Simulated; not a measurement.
# BH₇O₂Si₂: a spread of methods and bases

How do the results and run time of BH₇O₂Si₂ respond when the settings are drawn wide?

The runs use an electronic-structure code, Gaussian basis; the settings change from run to run.

### Step 1. The molecule

The geometry comes from an earlier relaxation with PBE0-D4 in a triple-zeta def2 set; it is a stationary point, not always the lowest conformer.

SMILES `[SiH3]OBO[SiH3]`, 12 atoms, charge 0, spin multiplicity 1.

Atoms are counted from 1 here; the program's logs count them from 0.

Bond lengths: Si1–O2 1.652 Å, Si1–H6 1.485 Å, Si1–H7 1.482 Å, Si1–H8 1.482 Å, O2–B3 1.361 Å, B3–O4 1.353 Å, B3–H9 1.199 Å, O4–Si5 1.659 Å, Si5–H10 1.484 Å, Si5–H11 1.481 Å, Si5–H12 1.484 Å. Angles: O2–Si1–H6 110.3°, O2–Si1–H7 108.3°, O2–Si1–H8 108.2°, H6–Si1–H7 110.1°, H6–Si1–H8 110.1°, H7–Si1–H8 109.8°, Si1–O2–B3 133.2°, O2–B3–O4 119.6°, O2–B3–H9 121.1°, O4–B3–H9 119.3°, B3–O4–Si5 129.3°, O4–Si5–H10 110.5°, O4–Si5–H11 106.4°, O4–Si5–H12 110.5°, H10–Si5–H11 109.8°, H10–Si5–H12 109.7°, H11–Si5–H12 109.8°.

### Step 2. PBEsol/STO-3G

Set apart from the defaults: multiplicity 3, D4 dispersion, high accuracy.

in.yaml reads:

```yaml
crystal:
  periodic: [false, false, false]
  atoms:
    - {symbol: Si, position_ang: [-1.534217, 0.940492, 1.493582]}
    - {symbol: O, position_ang: [-0.416066, 0.303676, 0.457937]}
    - {symbol: B, position_ang: [0.874041, 0.625831, 0.168211]}
    - {symbol: O, position_ang: [1.551518, -0.096231, -0.753460]}
    - {symbol: Si, position_ang: [1.043187, -1.394721, -1.651733]}
    - {symbol: H, position_ang: [-0.948788, 2.077518, 2.248799]}
    - {symbol: H, position_ang: [-2.695831, 1.403400, 0.697320]}
    - {symbol: H, position_ang: [-1.959931, -0.127045, 2.429753]}
    - {symbol: H, position_ang: [1.422693, 1.540623, 0.716458]}
    - {symbol: H, position_ang: [-0.118060, -1.020397, -2.496805]}
    - {symbol: H, position_ang: [2.185836, -1.782315, -2.510611]}
    - {symbol: H, position_ang: [0.672517, -2.526030, -0.765449]}
basis:
  gaussian: {orbitals: STO-3G}
magnetization: {spin_polarized: true, initial_magnetization: 2}
hamiltonian: {xc: {name: PBEsol}, dispersion: d4}
accuracy: high
```

On the command line:

```console
dft run in.yaml --threads 4 --pin off --events-out ev --progress --plain --max-ram 10444MiB
```

Output:

```text
Functional definition: PBEsol
  name "PBEsol"
  cite "Perdew et al., Phys. Rev. Lett. 100, 136406 (2008) doi:10.1103/PhysRevLett.100.136406"
  cite "Perdew, Burke & Ernzerhof, Phys. Rev. Lett. 77, 3865 (1996) doi:10.1103/PhysRevLett.77.3865"
  parent pbesol
  exchange = pbesol_x
  correlation = pbesol_c
827 factors; integrals over basis functions are off by at most 2.7e-8 eV
mean field evaluation 1: about -20323.8100 eV, gradient 2.0e1 eV
mean field evaluation 2: about -20312.7560 eV, gradient 3.5e1 eV
mean field evaluation 4: about -20325.8218 eV, gradient 1.1e1 eV
mean field evaluation 8: about -20325.1851 eV, gradient 1.1e1 eV
mean field evaluation 16: about -20326.5863 eV, gradient 3.9e-1 eV
mean field evaluation 32: about -20321.9399 eV, gradient 1.6e1 eV
mean field evaluation 64: about -20326.5584 eV, gradient 1.3e0 eV
mean field -20326.58783613 eV, -746.9883251218 hartree, gradient 1.4e-8 eV, S^2 2.002190; 5 other end points of the search recorded, 0 dependent functions left out
reference -20326.58783886 eV, -746.9883252221 hartree; 29, 27 occupied and 11, 13 virtual orbitals, 827 factors
Total energy: -20326.67508684 eV, -746.9915315262 hartree
```

It took 4.5 s on 4 threads of Arm Neoverse V2, shared host.

⟨S²⟩ 2.002.

### Step 3. revPBE/cc-pVTZ

This run has D4 dispersion.

in.yaml, as its differences from that of step 2:

```diff
@@ -16,5 +16,4 @@
 basis:
-  gaussian: {orbitals: STO-3G}
-magnetization: {spin_polarized: true, initial_magnetization: 2}
-hamiltonian: {xc: {name: PBEsol}, dispersion: d4}
-accuracy: high
+  gaussian: {orbitals: cc-pVTZ}
+hamiltonian: {xc: {name: revPBE}, dispersion: d4}
+output: {forces: true}
```

The command is unchanged.

Output, shortened:

```text
Functional definition: revPBE
  name "revPBE"
  cite "Zhang & Yang, Phys. Rev. Lett. 80, 890 (1998) doi:10.1103/PhysRevLett.80.890"
  cite "Perdew, Burke & Ernzerhof, Phys. Rev. Lett. 77, 3865 (1996) doi:10.1103/PhysRevLett.77.3865"
[...]
1516 factors; their error is unknown
[...]
mean field -20641.11787826 eV, -758.5470909737 hartree, gradient 3.0e-5 eV, S^2 0.000000; 0 other end points of the search recorded, 0 dependent functions left out
[...]
reference -20641.11794187 eV, -758.5470933115 hartree; 28, 28 occupied and 228, 228 virtual orbitals, 1516 factors
Total energy: -20641.85620314 eV, -758.5742239128 hartree
Atom 0 at    -1.534217     0.940492     1.493582 Å, force    -0.399760     0.260705     0.399040 eV/Å
Atom 1 at    -0.416066     0.303676     0.457937 Å, force    -0.072948    -0.490726    -0.388914 eV/Å
Atom 2 at     0.874041     0.625831     0.168211 Å, force     0.209279     0.392778     0.246530 eV/Å
Atom 3 at     1.551518    -0.096231    -0.753460 Å, force     0.655049     0.330612    -0.002780 eV/Å
Atom 4 at     1.043187    -1.394721    -1.651733 Å, force    -0.213293    -0.497583    -0.336529 eV/Å
Atom 5 at    -0.948788     2.077518     2.248799 Å, force     0.072059     0.186972     0.134473 eV/Å
Atom 6 at    -2.695831     1.403400     0.697320 Å, force    -0.194485     0.073789    -0.126211 eV/Å
Atom 7 at    -1.959931    -0.127045     2.429753 Å, force    -0.075196    -0.173233     0.153787 eV/Å
Atom 8 at     1.422693     1.540623     0.716458 Å, force     0.084650     0.121558     0.068333 eV/Å
Atom 9 at    -0.118060    -1.020397    -2.496805 Å, force    -0.187627     0.049327    -0.142165 eV/Å
Atom 10 at     2.185836    -1.782315    -2.510611 Å, force     0.184728    -0.063926    -0.139342 eV/Å
Atom 11 at     0.672517    -2.526030    -0.765449 Å, force    -0.062456    -0.190273     0.133779 eV/Å
Dipole moment:    -0.166933    -0.014995     0.059959 e Å
```

Run time: 2.6 s. Hardware: 4 threads of Arm Neoverse V2, shared host.

Largest force 0.734 eV/Å, dipole 0.86 D.

### Step 4. r2SCAN50/6-31G*

Set apart from the defaults: charge +1, multiplicity 2, atoms shaken by 0.15 Å, density fitting with def2-universal-jkfit, high accuracy.

in.yaml reads:

```yaml
crystal:
  periodic: [false, false, false]
  atoms:
    - {symbol: Si, position_ang: [-1.392710, 0.586256, 1.497393]}
    - {symbol: O, position_ang: [-0.379428, 0.243026, 0.393653]}
    - {symbol: B, position_ang: [0.967474, 0.682150, 0.279430]}
    - {symbol: O, position_ang: [1.464189, -0.089826, -0.587279]}
    - {symbol: Si, position_ang: [1.077691, -1.077326, -1.735826]}
    - {symbol: H, position_ang: [-1.334595, 1.996497, 2.278780]}
    - {symbol: H, position_ang: [-2.401810, 1.410318, 0.873234]}
    - {symbol: H, position_ang: [-2.080086, -0.178870, 2.525508]}
    - {symbol: H, position_ang: [1.452465, 1.571579, 0.809093]}
    - {symbol: H, position_ang: [-0.116707, -0.819897, -2.498611]}
    - {symbol: H, position_ang: [2.071582, -1.911732, -2.657304]}
    - {symbol: H, position_ang: [1.004788, -2.255262, -1.057372]}
basis:
  gaussian: {orbitals: "6-31G*", fitting: {mean_field: def2-universal-jkfit}}
total_charge: 1
magnetization: {spin_polarized: true, initial_magnetization: 1}
hamiltonian: {xc: {name: r2SCAN50}}
accuracy: high
output: {forces: true}
```

The command is unchanged.

Output, shortened:

```text
Functional definition: r2SCAN50
  name "r2SCAN50"
  cite "Bursch, Neugebauer, Ehlert & Grimme, J. Chem. Phys. 156, 134105 (2022) doi:10.1063/5.0086040"
  cite "Furness, Kaplan, Ning, Perdew & Sun, J. Phys. Chem. Lett. 11, 8208 (2020) doi:10.1021/acs.jpclett.0c02405"
  cite "Furness, Kaplan, Ning, Perdew & Sun, J. Phys. Chem. Lett. 11, 9248 (2020) doi:10.1021/acs.jpclett.0c03077"
  parent r2scan
[...]
611 factors; integrals over basis functions are off by at most 9.4e-2 eV
[...]
mean field -20623.89198745 eV, -757.9140511627 hartree, gradient 6.1e-8 eV, S^2 0.763900; 2 other end points of the search recorded, 0 dependent functions left out
[...]
reference -20623.89198890 eV, -757.9140512161 hartree; 28, 27 occupied and 69, 70 virtual orbitals, 611 factors
Total energy: -20623.89198890 eV, -757.9140512161 hartree
[...]
Atom 2 at     0.967474     0.682150     0.279430 Å, force    -1.761096    -0.384995    -0.158784 eV/Å
Atom 3 at     1.464189    -0.089826    -0.587279 Å, force     4.270402     1.551750    -0.760241 eV/Å
Atom 4 at     1.077691    -1.077326    -1.735826 Å, force     0.655583    -3.403905    -4.163504 eV/Å
Atom 5 at    -1.334595     1.996497     2.278780 Å, force     0.230461    -0.081507    -0.516551 eV/Å
Atom 6 at    -2.401810     1.410318     0.873234 Å, force    -1.093040     1.321503    -0.574272 eV/Å
Atom 7 at    -2.080086    -0.178870     2.525508 Å, force     0.602680    -0.848351    -0.101178 eV/Å
Atom 8 at     1.452465     1.571579     0.809093 Å, force     0.222901     0.754528     0.805033 eV/Å
Atom 9 at    -0.116707    -0.819897    -2.498611 Å, force    -0.396766     0.742754    -0.138758 eV/Å
Atom 10 at     2.071582    -1.911732    -2.657304 Å, force    -0.247293     2.087623     0.445888 eV/Å
Atom 11 at     1.004788    -2.255262    -1.057372 Å, force    -1.052011    -2.575008     1.917471 eV/Å
Dipole moment:    -0.861084     0.723963     0.996857 e Å
```

Run time: 14 s. Hardware: 4 threads of Arm Neoverse V2, shared host.

Largest force 5.418 eV/Å, ⟨S²⟩ 0.764.

### Step 5. PBE/aug-cc-pVDZ

Options: atoms shaken by 0.08 Å, density fitting with cc-pVTZ-jkfit, D3(BJ) dispersion.

in.yaml reads:

```yaml
crystal:
  periodic: [false, false, false]
  atoms:
    - {symbol: Si, position_ang: [-1.512950, 0.872242, 1.632589]}
    - {symbol: O, position_ang: [-0.266491, 0.344030, 0.530145]}
    - {symbol: B, position_ang: [0.863802, 0.670982, 0.069830]}
    - {symbol: O, position_ang: [1.489822, -0.105349, -0.742029]}
    - {symbol: Si, position_ang: [0.998212, -1.379015, -1.779477]}
    - {symbol: H, position_ang: [-1.060082, 1.899646, 2.189383]}
    - {symbol: H, position_ang: [-2.817837, 1.570627, 0.740322]}
    - {symbol: H, position_ang: [-1.934668, -0.086954, 2.355370]}
    - {symbol: H, position_ang: [1.190506, 1.471137, 0.744454]}
    - {symbol: H, position_ang: [-0.100052, -0.973982, -2.501619]}
    - {symbol: H, position_ang: [2.265526, -1.807346, -2.572996]}
    - {symbol: H, position_ang: [0.677871, -2.507850, -0.764065]}
basis:
  gaussian: {orbitals: aug-cc-pVDZ, fitting: {mean_field: cc-pVTZ-jkfit}}
hamiltonian: {xc: {name: PBE}, dispersion: d3bj}
output: {forces: true}
```

Same command.

Output, shortened:

```text
Functional definition: PBE
  name "PBE"
  cite "Perdew, Burke & Ernzerhof, Phys. Rev. Lett. 77, 3865 (1996) doi:10.1103/PhysRevLett.77.3865"
  parent pbe
[...]
689 factors; integrals over basis functions are off by at most 2.7e-1 eV
[...]
mean field -20626.55329624 eV, -758.0118524569 hartree, gradient 7.2e-5 eV, S^2 0.000000; 0 other end points of the search recorded, 0 dependent functions left out
[...]
reference -20626.55342330 eV, -758.0118571261 hartree; 28, 28 occupied and 158, 158 virtual orbitals, 689 factors
Total energy: -20626.79166599 eV, -758.0206123835 hartree
Atom 0 at    -1.512950     0.872242     1.632589 Å, force    -1.414339     0.394410    -8.955209 eV/Å
Atom 1 at    -0.266491     0.344030     0.530145 Å, force    -7.880817    -2.544390     2.070567 eV/Å
Atom 2 at     0.863802     0.670982     0.069830 Å, force     1.670741     0.907802     0.558966 eV/Å
Atom 3 at     1.489822    -0.105349    -0.742029 Å, force     2.735478    -1.472972    -3.353169 eV/Å
Atom 4 at     0.998212    -1.379015    -1.779477 Å, force     2.764654    -1.668384     2.444800 eV/Å
Atom 5 at    -1.060082     1.899646     2.189383 Å, force     2.771205     5.860694     3.734435 eV/Å
Atom 6 at    -2.817837     1.570627     0.740322 Å, force     1.589075    -1.192134     0.991738 eV/Å
Atom 7 at    -1.934668    -0.086954     2.355370 Å, force    -1.950274    -4.943509     3.574405 eV/Å
Atom 8 at     1.190506     1.471137     0.744454 Å, force     2.688443     3.305035     1.105907 eV/Å
Atom 9 at    -0.100052    -0.973982    -2.501619 Å, force    -2.153182     0.724813    -1.682003 eV/Å
Atom 10 at     2.265526    -1.807346    -2.572996 Å, force    -0.788477     0.352491     0.228826 eV/Å
Atom 11 at     0.677871    -2.507850    -0.764065 Å, force    -0.032507     0.276145    -0.719263 eV/Å
Dipole moment:    -0.277716    -0.127030     0.062066 e Å
```

Run time: 2.2 s. Hardware: 4 threads of Arm Neoverse V2, shared host.

Largest force 9.075 eV/Å, dipole 1.50 D.

### Step 6. RPBE/cc-pVTZ-DK

Set apart from the defaults: charge +1, multiplicity 2, finite nuclei, D4 dispersion.

in.yaml reads:

```yaml
crystal:
  periodic: [false, false, false]
  atoms:
    - {symbol: Si, position_ang: [-1.534217, 0.940492, 1.493582]}
    - {symbol: O, position_ang: [-0.416066, 0.303676, 0.457937]}
    - {symbol: B, position_ang: [0.874041, 0.625831, 0.168211]}
    - {symbol: O, position_ang: [1.551518, -0.096231, -0.753460]}
    - {symbol: Si, position_ang: [1.043187, -1.394721, -1.651733]}
    - {symbol: H, position_ang: [-0.948788, 2.077518, 2.248799]}
    - {symbol: H, position_ang: [-2.695831, 1.403400, 0.697320]}
    - {symbol: H, position_ang: [-1.959931, -0.127045, 2.429753]}
    - {symbol: H, position_ang: [1.422693, 1.540623, 0.716458]}
    - {symbol: H, position_ang: [-0.118060, -1.020397, -2.496805]}
    - {symbol: H, position_ang: [2.185836, -1.782315, -2.510611]}
    - {symbol: H, position_ang: [0.672517, -2.526030, -0.765449]}
basis:
  gaussian: {orbitals: cc-pVTZ-DK, nuclear_model: gaussian}
total_charge: 1
magnetization: {spin_polarized: true, initial_magnetization: 1}
hamiltonian: {xc: {name: RPBE}, dispersion: d4}
output: {forces: true}
```

Launched as before.

Output, shortened:

```text
Functional definition: RPBE
  name "RPBE"
  cite "Hammer, Hansen & Nørskov, Phys. Rev. B 59, 7413 (1999) doi:10.1103/PhysRevB.59.7413"
  cite "Perdew, Burke & Ernzerhof, Phys. Rev. Lett. 77, 3865 (1996) doi:10.1103/PhysRevLett.77.3865"
[...]
1505 factors; their error is unknown
[...]
mean field -20670.39906512 eV, -759.6231547433 hartree, gradient 4.3e-6 eV, S^2 0.752334; 16 other end points of the search recorded, 0 dependent functions left out
[...]
reference -20670.39911992 eV, -759.6231567574 hartree; 28, 27 occupied and 228, 229 virtual orbitals, 1505 factors
Total energy: -20671.15373154 eV, -759.6508882227 hartree
Relativity: scalar
Atom 0 at    -1.534217     0.940492     1.493582 Å, force    -0.843529    -0.250644     1.542164 eV/Å
Atom 1 at    -0.416066     0.303676     0.457937 Å, force     0.069556    -0.269752    -0.303870 eV/Å
Atom 2 at     0.874041     0.625831     0.168211 Å, force     0.821700     0.026691    -0.769797 eV/Å
Atom 3 at     1.551518    -0.096231    -0.753460 Å, force     0.135489     0.307897     0.950042 eV/Å
Atom 4 at     1.043187    -1.394721    -1.651733 Å, force    -0.602598    -0.138768    -1.297683 eV/Å
Atom 5 at    -0.948788     2.077518     2.248799 Å, force     0.143791     0.456242    -0.051696 eV/Å
Atom 6 at    -2.695831     1.403400     0.697320 Å, force    -0.361344     0.280761    -0.474815 eV/Å
Atom 7 at    -1.959931    -0.127045     2.429753 Å, force    -0.051956    -0.147453    -0.038398 eV/Å
Atom 8 at     1.422693     1.540623     0.716458 Å, force     0.122874     0.242648     0.189646 eV/Å
Atom 9 at    -0.118060    -1.020397    -2.496805 Å, force    -0.059673     0.173486    -0.088526 eV/Å
Atom 10 at     2.185836    -1.782315    -2.510611 Å, force     0.426079    -0.307093    -0.237874 eV/Å
Atom 11 at     0.672517    -2.526030    -0.765449 Å, force     0.199610    -0.374013     0.580808 eV/Å
Dipole moment:    -0.152575    -0.000116     0.044059 e Å
```

Wall time 52 s (4 threads of Arm Neoverse V2, shared host); peak memory 0.95 GiB.

Largest force 1.776 eV/Å, ⟨S²⟩ 0.752.

### Step 7. RPBE/cc-pVDZ

Options: charge +1, multiplicity 2, a point charge of 0.50 e beside it, high accuracy.

in.yaml, as its differences from that of step 6:

```diff
@@ -16,6 +16,7 @@
 basis:
-  gaussian: {orbitals: cc-pVTZ-DK, nuclear_model: gaussian}
+  gaussian: {orbitals: cc-pVDZ, point_charges: [{charge: 0.50, position_ang: [6.678, 0.946, 0.461]}]}
 total_charge: 1
 magnetization: {spin_polarized: true, initial_magnetization: 1}
-hamiltonian: {xc: {name: RPBE}, dispersion: d4}
+hamiltonian: {xc: {name: RPBE}}
+accuracy: high
 output: {forces: true}
```

Launched as before.

Output, shortened:

```text
Functional definition: RPBE
  name "RPBE"
  cite "Hammer, Hansen & Nørskov, Phys. Rev. B 59, 7413 (1999) doi:10.1103/PhysRevB.59.7413"
  cite "Perdew, Burke & Ernzerhof, Phys. Rev. Lett. 77, 3865 (1996) doi:10.1103/PhysRevLett.77.3865"
[...]
2695 factors; integrals over basis functions are off by at most 3.9e-9 eV
[...]
mean field -20630.39621629 eV, -758.1530771637 hartree, gradient 4.2e-8 eV, S^2 0.753119; 10 other end points of the search recorded, 0 dependent functions left out
[...]
reference -20630.39622083 eV, -758.1530773307 hartree; 28, 27 occupied and 85, 86 virtual orbitals, 2695 factors
Total energy: -20630.39622083 eV, -758.1530773307 hartree
Atom 0 at    -1.534217     0.940492     1.493582 Å, force    -1.050866     1.847436     1.295212 eV/Å
Atom 1 at    -0.416066     0.303676     0.457937 Å, force     0.224276    -1.174333    -1.269004 eV/Å
Atom 2 at     0.874041     0.625831     0.168211 Å, force     0.640097     0.968035     0.795847 eV/Å
Atom 3 at     1.551518    -0.096231    -0.753460 Å, force     0.796695     1.092419     0.128932 eV/Å
Atom 4 at     1.043187    -1.394721    -1.651733 Å, force     0.716786    -2.208273    -1.296613 eV/Å
Atom 5 at    -0.948788     2.077518     2.248799 Å, force     0.258389     0.126887     0.284279 eV/Å
Atom 6 at    -2.695831     1.403400     0.697320 Å, force    -0.580968    -0.145246    -0.442076 eV/Å
Atom 7 at    -1.959931    -0.127045     2.429753 Å, force    -0.287931    -0.804644     0.421827 eV/Å
Atom 8 at     1.422693     1.540623     0.716458 Å, force     0.181216     0.250458     0.167314 eV/Å
Atom 9 at    -0.118060    -1.020397    -2.496805 Å, force    -0.822088     0.352934    -0.301378 eV/Å
Atom 10 at     2.185836    -1.782315    -2.510611 Å, force     0.217147     0.032489    -0.216013 eV/Å
Atom 11 at     0.672517    -2.526030    -0.765449 Å, force    -0.411489    -0.362599     0.420184 eV/Å
Dipole moment:    -0.551370    -0.093356     0.137521 e Å
```

Run time: 19 s. Hardware: 4 threads of Arm Neoverse V2, shared host.

Largest force 2.659 eV/Å, ⟨S²⟩ 0.753.

### Step 8. r2SCAN/aug-pcseg-2

Options: multiplicity 3, restricted open-shell orbitals, atoms shaken by 0.08 Å.

in.yaml reads:

```yaml
crystal:
  periodic: [false, false, false]
  atoms:
    - {symbol: Si, position_ang: [-1.525353, 0.993190, 1.501223]}
    - {symbol: O, position_ang: [-0.466709, 0.263829, 0.493129]}
    - {symbol: B, position_ang: [0.876847, 0.495409, 0.201698]}
    - {symbol: O, position_ang: [1.632398, -0.111939, -0.753593]}
    - {symbol: Si, position_ang: [0.928115, -1.397268, -1.601400]}
    - {symbol: H, position_ang: [-0.876217, 2.085576, 2.269847]}
    - {symbol: H, position_ang: [-2.628195, 1.397230, 0.687859]}
    - {symbol: H, position_ang: [-1.976470, -0.135052, 2.456951]}
    - {symbol: H, position_ang: [1.456525, 1.544676, 0.692873]}
    - {symbol: H, position_ang: [-0.183178, -1.134148, -2.612225]}
    - {symbol: H, position_ang: [2.086811, -1.864926, -2.446741]}
    - {symbol: H, position_ang: [0.696769, -2.464529, -0.762258]}
basis:
  gaussian: {orbitals: aug-pcseg-2}
magnetization: {spin_polarized: false, initial_magnetization: 2}
hamiltonian: {xc: {name: r2SCAN}}
output: {forces: true}
```

Launched as before.

Output, shortened:

```text
Functional definition: r2SCAN
  name "r2SCAN"
  cite "Furness, Kaplan, Ning, Perdew & Sun, J. Phys. Chem. Lett. 11, 8208 (2020) doi:10.1021/acs.jpclett.0c02405"
  cite "Furness, Kaplan, Ning, Perdew & Sun, J. Phys. Chem. Lett. 11, 9248 (2020) doi:10.1021/acs.jpclett.0c03077"
  parent r2scan
[...]
1685 factors; their error is unknown
[...]
mean field -20635.90705673 eV, -758.3555968145 hartree, gradient 4.7e-6 eV, S^2 2.000000; 11 other end points of the search recorded, 0 dependent functions left out
[...]
reference -20635.90712277 eV, -758.3555992415 hartree; 29, 27 occupied and 370, 372 virtual orbitals, 1685 factors
Total energy: -20635.90712277 eV, -758.3555992415 hartree
Atom 0 at    -1.525353     0.993190     1.501223 Å, force    -0.282235    -1.246204     1.589226 eV/Å
Atom 1 at    -0.466709     0.263829     0.493129 Å, force     0.192460     0.862567    -0.375288 eV/Å
Atom 2 at     0.876847     0.495409     0.201698 Å, force     0.890661    -1.476154     1.190699 eV/Å
Atom 3 at     1.632398    -0.111939    -0.753593 Å, force    -0.848893    -0.592165    -0.978257 eV/Å
Atom 4 at     0.928115    -1.397268    -1.601400 Å, force     2.103716     1.680694    -2.737109 eV/Å
Atom 5 at    -0.876217     2.085576     2.269847 Å, force    -0.093450    -0.016842    -0.108707 eV/Å
Atom 6 at    -2.628195     1.397230     0.687859 Å, force    -0.796865     0.531257    -0.431500 eV/Å
Atom 7 at    -1.976470    -0.135052     2.456951 Å, force     0.205370     0.819275    -0.464257 eV/Å
Atom 8 at     1.456525     1.544676     0.692873 Å, force    -0.388785     0.663326    -0.365852 eV/Å
Atom 9 at    -0.183178    -1.134148    -2.612225 Å, force     0.226337     0.185870     0.800246 eV/Å
Atom 10 at     2.086811    -1.864926    -2.446741 Å, force    -0.379857     0.128909     0.093923 eV/Å
Atom 11 at     0.696769    -2.464529    -0.762258 Å, force    -0.828459    -1.540534     1.786875 eV/Å
Dipole moment:    -0.422742     0.177886     0.036660 e Å
```

Wall time 2.6 min (4 threads of Arm Neoverse V2, shared host); peak memory 2.6 GiB.

Largest force 3.840 eV/Å, dipole 2.21 D.

(Part 1 of 2 ends here.)
